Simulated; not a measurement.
# CaF: a trial structure relaxed, part 2 of 3

Aim: relax a trial structure of CaF and see where it ends.

DFT PBE, scalar-relativistic, plane waves, PAW. Earlier steps stand in the parts before.

**4. Relaxation on the finer mesh**

input.yaml

```yaml
crystal:
  lattice:
    - [3.28094428, 0.0, 0.0]
    - [0.0, 3.28094428, 0.0]
    - [0.0, 0.0, 3.28094428]
  atoms:
    - { symbol: Ca, position: [0.0, 0.0, 0.0] }
    - { symbol: F, position: [0.5, 0.5, 0.5] }
basis:
  ecutwfc: 420
kpoints:
  mp_grid: { grid: [16, 16, 16] }
hamiltonian:
  xc: pbe
scf:
  occupations: { method: gaussian, width: 0.1 }
output:
  forces: true
  stress: true
  eigenvalues: true
relax:
  adjacent_minimum: "off"
  f_tol: 0.01
  max_steps: 80
  cell: { stress_tol: 0.05 }
```

On the command line:

```sh
$ dft run input.yaml --threads 1 --pin off --max-ram 2560MiB --backend cpu --events-out ev --progress --plain --runs-dir out
```

Output:

```text
Warning: RAYON_NUM_THREADS=1 ignored (pool sized by the plan → 1); use --threads N
Engine: dft, x86_64-unknown-linux-gnu
Pseudopotentials: kind: paw
Pseudopotential: Ca, paw, valence charge 10, recommended cutoff 420 eV (normal), Ca.paw
Pseudopotential: F, paw, valence charge 7, recommended cutoff 420 eV (normal), F.paw
Functional definition: PBE
  parameter kappa = 0.804
  parameter beta = 0.06672455060314922
  exchange = pbe_x(kappa = kappa, mu = beta*pi^2/3)
  correlation = pbe_c(beta = beta)
Crystal: 2 atoms, lattice volume = 35.318 Å³
Basis set: ecut = 420 eV, 739 PW (Γ), exchange–correlation on 48×48×48 points (8 copies of the dense FFT grid, shifted against one another)
Bands: 13, of which v1, the nominal top of the filled ones, is band 9 counted from 1 (8 counted from 0)
Symmetry: 48 space group operations
Space group: Pm-3m (ITA 221), of the structure as read, at distance tolerance 3.3e-5 Å
k-points: 165 of 4096
Non-local potential: Ca, projectors of the file, l = 0: 3, l = 1: 2, l = 2: 2
Non-local potential: F, projectors of the file, l = 0: 2, l = 1: 2, l = 2: 1
PAW form: soft (Blöchl's): semilocal exchange-correlation on the pseudo side does not see the compensation charge
PAW one-centre angular grid: Ca, 110 points (default); XC on 64 Gauss nodes
PAW one-centre angular grid: F, 110 points (default); XC on 64 Gauss nodes
Initial density: superposition of atomic densities (neutral atoms: chi_scale 0, normalization atom), corrected by the library's trained network
Initial wavefunctions: pseudopotential atomic-orbital guess
Functional: x = pbe(κ = 0.804, μ = 0.2195149727645171), c = pbe(β = 0.06672455060314922)
SCF iter   1: F=—  HF=-2626.155524 eV  |F-HF|=—  |Δ(HF+E_count)|=         —  Δρ=8.34e-3  dr2=3.32e-2  ethr=1.77e-3  ⟨swp⟩=6.5  Hψ=14101  notcnv=0
preconditioner: auto → none  [metal: Δε(μ)=0.011 eV  Ē_g=8.460 eV  σ=0.100 eV  W_gap=0.06  n_scr=6 (ndim 8)  ℏωp=16.5 eV  f_vac=0.000  D(μ)=2.56/eV (n_scr^D=26)  sad-step TF]
SCF iter   2: F=—  HF=-2626.151185 eV  |F-HF|=—  |Δ(HF+E_count)|=   4.34e-3  Δρ=3.11e-3  dr2=7.20e-3  ethr=1.95e-4  ⟨swp⟩=1.3  Hψ=3524  notcnv=0
SCF iter   3: F=—  HF=-2626.149495 eV  |F-HF|=—  |Δ(HF+E_count)|=   1.69e-3  Δρ=1.44e-3  dr2=5.98e-4  ethr=4.24e-5  ⟨swp⟩=2.9  Hψ=4057  notcnv=0
SCF iter   4: F=—  HF=-2626.149371 eV  |F-HF|=—  |Δ(HF+E_count)|=   1.24e-4  Δρ=2.51e-4  dr2=4.10e-5  ethr=3.52e-6  ⟨swp⟩=2.9  Hψ=3529  notcnv=0
SCF iter   5: F=—  HF=-2626.149314 eV  |F-HF|=—  |Δ(HF+E_count)|=   5.67e-5  Δρ=4.75e-5  dr2=4.17e-7  ethr=2.41e-7  ⟨swp⟩=2.6  Hψ=3576  notcnv=0  defer=3
SCF iter   6: F=-2626.149314 eV  HF=-2626.149314 eV  |F-HF|=2.26e-8  |Δ(HF+E_count)|=   2.81e-7  Δρ=9.38e-6  dr2=2.58e-8  ethr=5.88e-10  ⟨swp⟩=5.9  Hψ=9938  notcnv=0
SCF 1 converged in 6 iterations: F = -2626.149314 eV  dr2 = 2.58e-8
relax step   1: F+E_penalty+E_count = -2626.14931432 eV  Δ(F+E_penalty+E_count) = +0.000e0 eV  max|allowed force component| = 1.910e-29 eV/Å  Δτ_max = 0.0000 Å  P = +2.251 GPa  Ω = 35.318 Å³  (6 SCF iters, dr2 threshold 1.00e-7 eV, accepted)
Crystal: 2 atoms, lattice volume = 38.231 Å³
Initial density: handed on by an earlier stage of this run
Initial wavefunctions: those handed on with the density
iter 1 solved again at ethr=9.84e-4 eV; its pass at ethr=3.10e-3 eV (dr2=1.67e-1 eV) is discarded
SCF iter   1: F=—  HF=-2626.210063 eV  |F-HF|=—  |Δ(HF+E_count)|=         —  Δρ=1.77e-2  dr2=1.68e-1  ethr=9.84e-4  ⟨swp⟩=1.0  Hψ=14616  notcnv=0
preconditioner: auto → none  [metal: Δε(μ)=0.002 eV  Ē_g=8.330 eV  σ=0.100 eV  W_gap=0.01  n_scr=6 (ndim 8)  ℏωp=15.9 eV  f_vac=0.000  D(μ)=2.30/eV (n_scr^D=26)]
SCF iter   2: F=—  HF=-2626.162724 eV  |F-HF|=—  |Δ(HF+E_count)|=   4.73e-2  Δρ=4.86e-3  dr2=4.90e-3  ethr=9.84e-4  ⟨swp⟩=2.6  Hψ=3672  notcnv=0
SCF iter   3: F=—  HF=-2626.160926 eV  |F-HF|=—  |Δ(HF+E_count)|=   1.80e-3  Δρ=1.59e-3  dr2=7.41e-4  ethr=2.88e-5  ⟨swp⟩=1.9  Hψ=3759  notcnv=0
SCF iter   4: F=—  HF=-2626.160645 eV  |F-HF|=—  |Δ(HF+E_count)|=   2.81e-4  Δρ=1.49e-4  dr2=3.81e-6  ethr=4.36e-6  ⟨swp⟩=2.2  Hψ=3614  notcnv=0
SCF iter   5: F=—  HF=-2626.160608 eV  |F-HF|=—  |Δ(HF+E_count)|=   3.72e-5  Δρ=5.26e-5  dr2=3.40e-7  ethr=2.24e-8  ⟨swp⟩=2.6  Hψ=3688  notcnv=0
SCF iter   6: F=-2626.160608 eV  HF=-2626.160608 eV  |F-HF|=4.73e-9  |Δ(HF+E_count)|=   2.44e-7  Δρ=6.53e-6  dr2=1.09e-8  ethr=1.18e-9  ⟨swp⟩=5.0  Hψ=9127  notcnv=0
SCF 2 converged in 6 iterations: F = -2626.160608 eV  dr2 = 1.09e-8
relax step   2: F+E_penalty+E_count = -2626.16060797 eV  Δ(F+E_penalty+E_count) = -1.129e-2 eV  max|allowed force component| = 1.693e-30 eV/Å  Δτ_max = 0.0000 Å  P = -0.311 GPa  Ω = 38.231 Å³  energy of the carried Pulay correction = -6.070e-3 eV  (6 SCF iters, dr2 threshold 2.00e-7 eV, accepted)
Crystal: 2 atoms, lattice volume = 37.852 Å³
iter 1 solved again at ethr=1.61e-5 eV; its pass at ethr=3.10e-3 eV (dr2=2.74e-3 eV) is discarded
SCF iter   1: F=—  HF=-2626.162505 eV  |F-HF|=—  |Δ(HF+E_count)|=         —  Δρ=2.25e-3  dr2=2.68e-3  ethr=1.61e-5  ⟨swp⟩=1.0  Hψ=12466  notcnv=0
preconditioner: auto → none  [metal: Δε(μ)=0.009 eV  Ē_g=7.733 eV  σ=0.100 eV  W_gap=0.05  n_scr=6 (ndim 8)  ℏωp=16.0 eV  f_vac=0.000  D(μ)=2.51/eV (n_scr^D=26)]
SCF iter   2: F=—  HF=-2626.161791 eV  |F-HF|=—  |Δ(HF+E_count)|=   7.14e-4  Δρ=5.83e-4  dr2=6.62e-5  ethr=1.58e-5  ⟨swp⟩=2.4  Hψ=3091  notcnv=0
SCF iter   3: F=—  HF=-2626.161726 eV  |F-HF|=—  |Δ(HF+E_count)|=   6.54e-5  Δρ=1.98e-4  dr2=1.07e-5  ethr=3.89e-7  ⟨swp⟩=2.0  Hψ=3146  notcnv=0
iter 4 did not close the SCF: its close was put off for the readings that it lacked (scf_convergence_deferred on its scf_iter line)
SCF iter   4: F=-2626.161721 eV  HF=-2626.161721 eV  |F-HF|=8.18e-10  |Δ(HF+E_count)|=   4.40e-6  Δρ=1.32e-5  dr2=2.11e-8  ethr=6.27e-8  ⟨swp⟩=2.2  Hψ=3610  notcnv=0
iter 5 did not close the SCF: its close was put off for the readings that it lacked (scf_convergence_deferred on its scf_iter line)
SCF iter   5: F=-2626.161721 eV  HF=-2626.161721 eV  |F-HF|=3.77e-9  |Δ(HF+E_count)|=   6.89e-9  Δρ=3.70e-6  dr2=4.19e-9  ethr=1.24e-10  ⟨swp⟩=2.5  Hψ=3604  notcnv=0
SCF iter   6: F=-2626.161721 eV  HF=-2626.161721 eV  |F-HF|=3.00e-11  |Δ(HF+E_count)|=   1.81e-9  Δρ=5.86e-7  dr2=9.29e-11  ethr=2.46e-11  ⟨swp⟩=1.4  Hψ=6346  notcnv=0
SCF 3 converged in 6 iterations: F = -2626.161721 eV  dr2 = 9.29e-11
relax step   3: F+E_penalty+E_count = -2626.16172111 eV  Δ(F+E_penalty+E_count) = -1.113e-3 eV  max|allowed force component| = 1.709e-29 eV/Å  Δτ_max = 0.0000 Å  P = +0.016 GPa  Ω = 37.852 Å³  energy of the carried Pulay correction = -5.307e-3 eV  (6 SCF iters, dr2 threshold 2.00e-7 eV, accepted)
Initial wavefunctions: pseudopotential atomic-orbital guess (no wavefunctions were taken with the density)
iter 1 solved again at ethr=6.46e-6 eV; its pass at ethr=3.10e-3 eV (dr2=1.10e-3 eV) is discarded
SCF iter   1: F=—  HF=-2626.170081 eV  |F-HF|=—  |Δ(HF+E_count)|=         —  Δρ=7.26e-4  dr2=3.18e-5  ethr=6.46e-6  ⟨swp⟩=2.2  Hψ=18695  notcnv=0
preconditioner: auto → none  [metal: Δε(μ)=0.008 eV  Ē_g=7.801 eV  σ=0.100 eV  W_gap=0.04  n_scr=6 (ndim 8)  ℏωp=16.0 eV  f_vac=0.000  D(μ)=2.46/eV (n_scr^D=26)]
SCF iter   2: F=—  HF=-2626.170084 eV  |F-HF|=—  |Δ(HF+E_count)|=   3.16e-6  Δρ=2.85e-4  dr2=4.28e-6  ethr=1.87e-7  ⟨swp⟩=2.0  Hψ=3319  notcnv=0
SCF iter   3: F=—  HF=-2626.170099 eV  |F-HF|=—  |Δ(HF+E_count)|=   1.56e-5  Δρ=7.55e-5  dr2=2.68e-7  ethr=2.52e-8  ⟨swp⟩=2.1  Hψ=2785  notcnv=0
SCF iter   4: F=—  HF=-2626.170100 eV  |F-HF|=—  |Δ(HF+E_count)|=   9.42e-7  Δρ=6.48e-6  dr2=7.42e-9  ethr=1.58e-9  ⟨swp⟩=2.0  Hψ=3421  notcnv=0
SCF iter   5: F=—  HF=-2626.170100 eV  |F-HF|=—  |Δ(HF+E_count)|=   3.17e-9  Δρ=1.48e-6  dr2=3.89e-10  ethr=4.36e-11  ⟨swp⟩=2.0  Hψ=3399  notcnv=0
SCF iter   6: F=-2626.170100 eV  HF=-2626.170100 eV  |F-HF|=1.82e-11  |Δ(HF+E_count)|=  5.72e-10  Δρ=2.59e-7  dr2=1.07e-11  ethr=1.00e-12  ⟨swp⟩=3.7  Hψ=8963  notcnv=0
SCF 4 converged in 6 iterations: F = -2626.170100 eV  dr2 = 1.07e-11
relax step   4: F+E_penalty+E_count = -2626.17010036 eV  Δ(F+E_penalty+E_count) = -8.379e-3 eV  max|allowed force component| = 2.353e-29 eV/Å  Δτ_max = 0.0000 Å  P = +0.431 GPa  Ω = 37.852 Å³  stress off target by 4.31e-1 GPa  SCF on the basis re-selected at this cell (its energy is not comparable with the rows above)  (6 SCF iters)
basis re-selected at this cell: Δ(F+E_penalty+E_count) = -8.379e-3 eV, ΔP = +0.416 GPa vs the last step (what re-selecting the basis moved, of the pressure what is left beyond the Pulay correction that the steps carried, after the strain that the cell walked since its last selection, with what the two solves' SCF thresholds leave and, on support functions, any second-order correction that the steps lacked; it is no measure of the basis error at this ecutwfc). This SCF's stress stands 4.31e-1 GPa from its target on what of the cell is left free (relax.cell.stress_tol is 5.00e-2 GPa) and its largest allowed force component is 2.35e-29 eV/Å (relax.f_tol is 1.00e-2 eV/Å): not within both, so this SCF does not close the relaxation
Crystal: 2 atoms, lattice volume = 38.326 Å³
iter 1 solved again at ethr=2.35e-5 eV; its pass at ethr=3.10e-3 eV (dr2=4.00e-3 eV) is discarded
SCF iter   1: F=—  HF=-2626.171092 eV  |F-HF|=—  |Δ(HF+E_count)|=         —  Δρ=2.79e-3  dr2=4.16e-3  ethr=2.35e-5  ⟨swp⟩=1.0  Hψ=12535  notcnv=0
preconditioner: auto → none  [metal: Δε(μ)=0.001 eV  Ē_g=7.818 eV  σ=0.100 eV  W_gap=0.01  n_scr=6 (ndim 8)  ℏωp=15.9 eV  f_vac=0.000  D(μ)=2.35/eV (n_scr^D=26)]
SCF iter   2: F=—  HF=-2626.169966 eV  |F-HF|=—  |Δ(HF+E_count)|=   1.13e-3  Δρ=7.23e-4  dr2=1.07e-4  ethr=2.35e-5  ⟨swp⟩=2.5  Hψ=3134  notcnv=0
SCF iter   3: F=—  HF=-2626.169891 eV  |F-HF|=—  |Δ(HF+E_count)|=   7.55e-5  Δρ=2.40e-4  dr2=1.65e-5  ethr=6.31e-7  ⟨swp⟩=1.9  Hψ=3155  notcnv=0
iter 4 did not close the SCF: its close was put off for the readings that it lacked (scf_convergence_deferred on its scf_iter line)
SCF iter   4: F=-2626.169884 eV  HF=-2626.169884 eV  |F-HF|=4.30e-9  |Δ(HF+E_count)|=   6.65e-6  Δρ=1.72e-5  dr2=3.74e-8  ethr=9.70e-8  ⟨swp⟩=2.2  Hψ=3608  notcnv=0
iter 5 did not close the SCF: its close was put off for the readings that it lacked (scf_convergence_deferred on its scf_iter line)
SCF iter   5: F=-2626.169884 eV  HF=-2626.169884 eV  |F-HF|=9.20e-10  |Δ(HF+E_count)|=   1.09e-8  Δρ=4.15e-6  dr2=3.12e-9  ethr=2.20e-10  ⟨swp⟩=2.6  Hψ=3594  notcnv=0
SCF iter   6: F=-2626.169884 eV  HF=-2626.169884 eV  |F-HF|=3.55e-11  |Δ(HF+E_count)|=  3.47e-10  Δρ=5.43e-7  dr2=5.36e-11  ethr=1.83e-11  ⟨swp⟩=1.1  Hψ=6486  notcnv=0
SCF 5 converged in 6 iterations: F = -2626.169884 eV  dr2 = 5.36e-11
relax step   5: F+E_penalty+E_count = -2626.16988406 eV  Δ(F+E_penalty+E_count) = +2.163e-4 eV  max|allowed force component| = 1.331e-30 eV/Å  Δτ_max = 0.0000 Å  P = +0.101 GPa  Ω = 38.326 Å³  energy of the carried Pulay correction = -1.004e-3 eV  (6 SCF iters, dr2 threshold 2.00e-7 eV, accepted)
Crystal: 2 atoms, lattice volume = 38.474 Å³
iter 1 solved again at ethr=2.25e-6 eV; its pass at ethr=3.10e-3 eV (dr2=3.82e-4 eV) is discarded
SCF iter   1: F=—  HF=-2626.169742 eV  |F-HF|=—  |Δ(HF+E_count)|=         —  Δρ=8.58e-4  dr2=3.94e-4  ethr=2.25e-6  ⟨swp⟩=1.0  Hψ=12153  notcnv=0
preconditioner: auto → none  [metal: Δε(μ)=0.012 eV  Ē_g=7.719 eV  σ=0.100 eV  W_gap=0.07  n_scr=6 (ndim 8)  ℏωp=15.8 eV  f_vac=0.000  D(μ)=2.37/eV (n_scr^D=26)]
SCF iter   2: F=—  HF=-2626.169637 eV  |F-HF|=—  |Δ(HF+E_count)|=   1.05e-4  Δρ=2.20e-4  dr2=1.00e-5  ethr=2.25e-6  ⟨swp⟩=2.5  Hψ=3101  notcnv=0
SCF iter   3: F=—  HF=-2626.169599 eV  |F-HF|=—  |Δ(HF+E_count)|=   3.80e-5  Δρ=7.32e-5  dr2=1.53e-6  ethr=5.89e-8  ⟨swp⟩=2.0  Hψ=3193  notcnv=0
iter 4 did not close the SCF: its close was put off for the readings that it lacked (scf_convergence_deferred on its scf_iter line)
SCF iter   4: F=-2626.169598 eV  HF=-2626.169598 eV  |F-HF|=3.73e-10  |Δ(HF+E_count)|=   6.22e-7  Δρ=5.12e-6  dr2=3.35e-9  ethr=8.97e-9  ⟨swp⟩=2.2  Hψ=3607  notcnv=0
iter 5 did not close the SCF: its close was put off for the readings that it lacked (scf_convergence_deferred on its scf_iter line)
SCF iter   5: F=-2626.169598 eV  HF=-2626.169598 eV  |F-HF|=3.37e-10  |Δ(HF+E_count)|=   1.13e-9  Δρ=1.31e-6  dr2=4.38e-10  ethr=1.97e-11  ⟨swp⟩=2.2  Hψ=3552  notcnv=0
SCF iter   6: F=-2626.169598 eV  HF=-2626.169598 eV  |F-HF|=0.00e0  |Δ(HF+E_count)|=  1.36e-10  Δρ=1.92e-7  dr2=8.68e-12  ethr=2.58e-12  ⟨swp⟩=1.2  Hψ=6303  notcnv=0
SCF 6 converged in 6 iterations: F = -2626.169598 eV  dr2 = 8.68e-12
relax step   6: F+E_penalty+E_count = -2626.16959801 eV  Δ(F+E_penalty+E_count) = +2.860e-4 eV  max|allowed force component| = 3.977e-29 eV/Å  Δτ_max = 0.0000 Å  P = -0.001 GPa  Ω = 38.474 Å³  energy of the carried Pulay correction = -1.336e-3 eV  (6 SCF iters, dr2 threshold 2.55e-8 eV, accepted)
iter 1 solved again at ethr=5.11e-6 eV; its pass at ethr=3.10e-3 eV (dr2=8.68e-4 eV) is discarded
SCF iter   1: F=—  HF=-2626.171006 eV  |F-HF|=—  |Δ(HF+E_count)|=         —  Δρ=1.39e-4  dr2=1.11e-6  ethr=5.11e-6  ⟨swp⟩=2.4  Hψ=18770  notcnv=0
eigensolver tolerance schedule: the retry pair's looser diagonalisation over-reported the residual by 784.11 of it (diagonalisation noise at an unbounded share of the residual, at the tolerance the schedule requests for it); recorded, not acted on — ethr = c·dr2/N_el stays at c = 1.0e-1
preconditioner: auto → none  [metal: Δε(μ)=0.011 eV  Ē_g=7.694 eV  σ=0.100 eV  W_gap=0.06  n_scr=6 (ndim 8)  ℏωp=15.8 eV  f_vac=0.000  D(μ)=2.39/eV (n_scr^D=26)]
SCF iter   2: F=—  HF=-2626.170978 eV  |F-HF|=—  |Δ(HF+E_count)|=   2.78e-5  Δρ=5.68e-5  dr2=1.65e-7  ethr=6.50e-9  ⟨swp⟩=2.0  Hψ=3458  notcnv=0
SCF iter   3: F=—  HF=-2626.170980 eV  |F-HF|=—  |Δ(HF+E_count)|=   1.33e-6  Δρ=1.43e-5  dr2=9.50e-9  ethr=9.72e-10  ⟨swp⟩=2.0  Hψ=2789  notcnv=0
SCF iter   4: F=—  HF=-2626.170980 eV  |F-HF|=—  |Δ(HF+E_count)|=   9.01e-8  Δρ=1.14e-6  dr2=1.98e-10  ethr=5.59e-11  ⟨swp⟩=2.0  Hψ=3372  notcnv=0
iter 5 did not close the SCF: its close was put off for the readings that it lacked (scf_convergence_deferred on its scf_iter line)
SCF iter   5: F=-2626.170980 eV  HF=-2626.170980 eV  |F-HF|=1.91e-11  |Δ(HF+E_count)|=  2.66e-10  Δρ=2.94e-7  dr2=1.91e-11  ethr=1.16e-12  ⟨swp⟩=2.0  Hψ=3422  notcnv=0
SCF iter   6: F=-2626.170980 eV  HF=-2626.170980 eV  |F-HF|=9.09e-13  |Δ(HF+E_count)|=  2.59e-11  Δρ=8.55e-8  dr2=1.70e-12  ethr=1.00e-12  ⟨swp⟩=4.0  Hψ=8252  notcnv=0
SCF 7 converged in 6 iterations: F = -2626.170980 eV  dr2 = 1.70e-12
relax step   7: F+E_penalty+E_count = -2626.17097987 eV  Δ(F+E_penalty+E_count) = -1.382e-3 eV  max|allowed force component| = 7.363e-30 eV/Å  Δτ_max = 0.0000 Å  P = +0.025 GPa  Ω = 38.474 Å³  stress off target by 2.52e-2 GPa  SCF on the basis re-selected at this cell (its energy is not comparable with the rows above)  (6 SCF iters)
basis re-selected at this cell: Δ(F+E_penalty+E_count) = -1.382e-3 eV, ΔP = +0.026 GPa vs the last step (what re-selecting the basis moved, of the pressure what is left beyond the Pulay correction that the steps carried, after the strain that the cell walked since its last selection, with what the two solves' SCF thresholds leave and, on support functions, any second-order correction that the steps lacked; it is no measure of the basis error at this ecutwfc). This SCF's stress stands 2.52e-2 GPa from its target on what of the cell is left free (relax.cell.stress_tol is 5.00e-2 GPa) and its largest allowed force component is 7.36e-30 eV/Å (relax.f_tol is 1.00e-2 eV/Å): within both
SCF converged after 6 iterations
Free energy (F): -2626.170980 eV
Harris-Foulkes:  -2626.170980 eV  (|F-HF|=9.09e-13)
Internal energy: -2626.159023 eV  (E = F + TS)
E sigma→0 (E₀):  -2626.165001 eV
Entropy (-TS):   -0.011957 eV (-5.979 meV/atom)
Fermi energy:    8.691634 eV
--- Per-component energies (eV) ---
  E_band       = -175.128572
  E_kinetic    = 483.720582
  E_local      = -1268.614131  (includes V_loc(G=0)·N_el)
  E_nonlocal   = 137.107495
  E_hartree    = 438.027377
  E_xc         = -217.157201
  E_vxc        = -273.567109  (∫ρ·V_xc dr)
  E_paw        = -1058.184631  (= ΣΔE_a)
  E_vpaw       = -129.832174  (= ΣTr[D̂ρ^β])
  E_aug_tail   = 0.002018  (compensation charges beyond the density's cutoff)
  E_ewald      = -1141.060531
  E_smearing   = -0.011957  (= −TS)
  E_closure    = -0.000000  (closes the sum)
  Σ components = -2626.170980   (vs F -2626.170980, Δ=0.00e0)
--- Forces (eV/Å), atoms counted from 1 ---
  atom   1  Ca    -0.00000000    -0.00000000     0.00000000
  atom   2  F      0.00000000     0.00000000     0.00000000
  max |Σ_I F_I| component: 1.47e-29 eV/Å
--- Stress (GPa, compression-positive) ---
        0.025244       0.000000       0.000000
        0.000000       0.025244       0.000000
        0.000000       0.000000       0.025244
  P = ⅓ Tr σ = 0.0252 GPa (0.252 kbar)
--- Band table (eV; the first three rows and the last of 165) ---
  k-point 0: bands = ["-34.3916", "-16.5107", "-15.2530", "-15.2530", "-15.2530", "2.1977", "2.1977", "2.1977", "5.8903", "8.3157", "8.3157", "12.0713", "12.0713"]
  k-point 1: bands = ["-34.3905", "-16.5150", "-15.2572", "-15.2519", "-15.2519", "2.1330", "2.1967", "2.1967", "5.9951", "8.3359", "8.3781", "12.0367", "12.0367"]
  k-point 2: bands = ["-34.3872", "-16.5274", "-15.2687", "-15.2487", "-15.2487", "1.9616", "2.1939", "2.1939", "6.2893", "8.3944", "8.5559", "11.9411", "11.9411"]
  k-point 164: bands = ["-34.3039", "-16.3444", "-15.4796", "-15.4796", "-15.4796", "1.3615", "1.3615", "1.3615", "10.2063", "10.2063", "10.2063", "12.9243", "12.9243"]
--- Relaxed structure (5 steps of the walk, 5 accepted, 2 SCFs on fresh bases) ---
  F+E_penalty+E_count = -2626.17097987 eV   max|allowed force component| = 7.363e-30 eV/Å   (the final SCF, on the basis selected at the relaxed cell)
  cell:  # Å, volume = 38.4742 Å³
    - [3.3759027232741805, -2.1666711874356403e-34, 4.172848212839011e-34]
    - [-2.1666711874356403e-34, 3.3759027232741805, -1.2839532962581572e-34]
    - [8.666684749742561e-34, -1.2839532962581572e-34, 3.3759027232741805]
  atoms:
    - { symbol: Ca, position: [-1.0795430862677787e-39, -1.2229266054211129e-36, 8.897962146058457e-48] }
    - { symbol: F, position: [0.49999999999999994, 0.49999999999999994, 0.49999999999999994] }
```

Wall time 15 s (1 thread of AMD EPYC 9R14 (Zen 4), shared host); peak memory 0.43 GiB.

Relaxation path:

```csv
step,E - E(step 1) (eV/cell),largest force component (eV/Å),pressure (GPa),volume (Å³)
1,0.0000,0.0000,2.25,35.32
2,-0.0113,0.0000,-0.31,38.23
3,-0.0124,0.0000,0.02,37.85
4,-0.0208,0.0000,0.43,37.85
5,-0.0206,0.0000,0.10,38.33
6,-0.0203,0.0000,0.00,38.47
7,-0.0217,0.0000,0.03,38.47
```

Step 1 is the start. Steps 4, 7 each repeat the geometry before them on a plane-wave basis chosen anew, so the energy can jump there without any move.

|  | before | after | change |
| --- | --- | --- | --- |
| a (Å) | 3.281 | 3.376 | +2.9 % |
| b (Å) | 3.281 | 3.376 | +2.9 % |
| c (Å) | 3.281 | 3.376 | +2.9 % |
| volume (Å³/atom) | 17.66 | 19.24 | +8.9 % |
| shortest distance (Å) | 2.841 | 2.924 | +2.9 % |
| space group (0.01 Å) | Pm-3m | Pm-3m | same |

Forces and stress were held to the start's 48 operations: a distortion of lower symmetry was not tested.

(Part 2 of 3 ends here.)
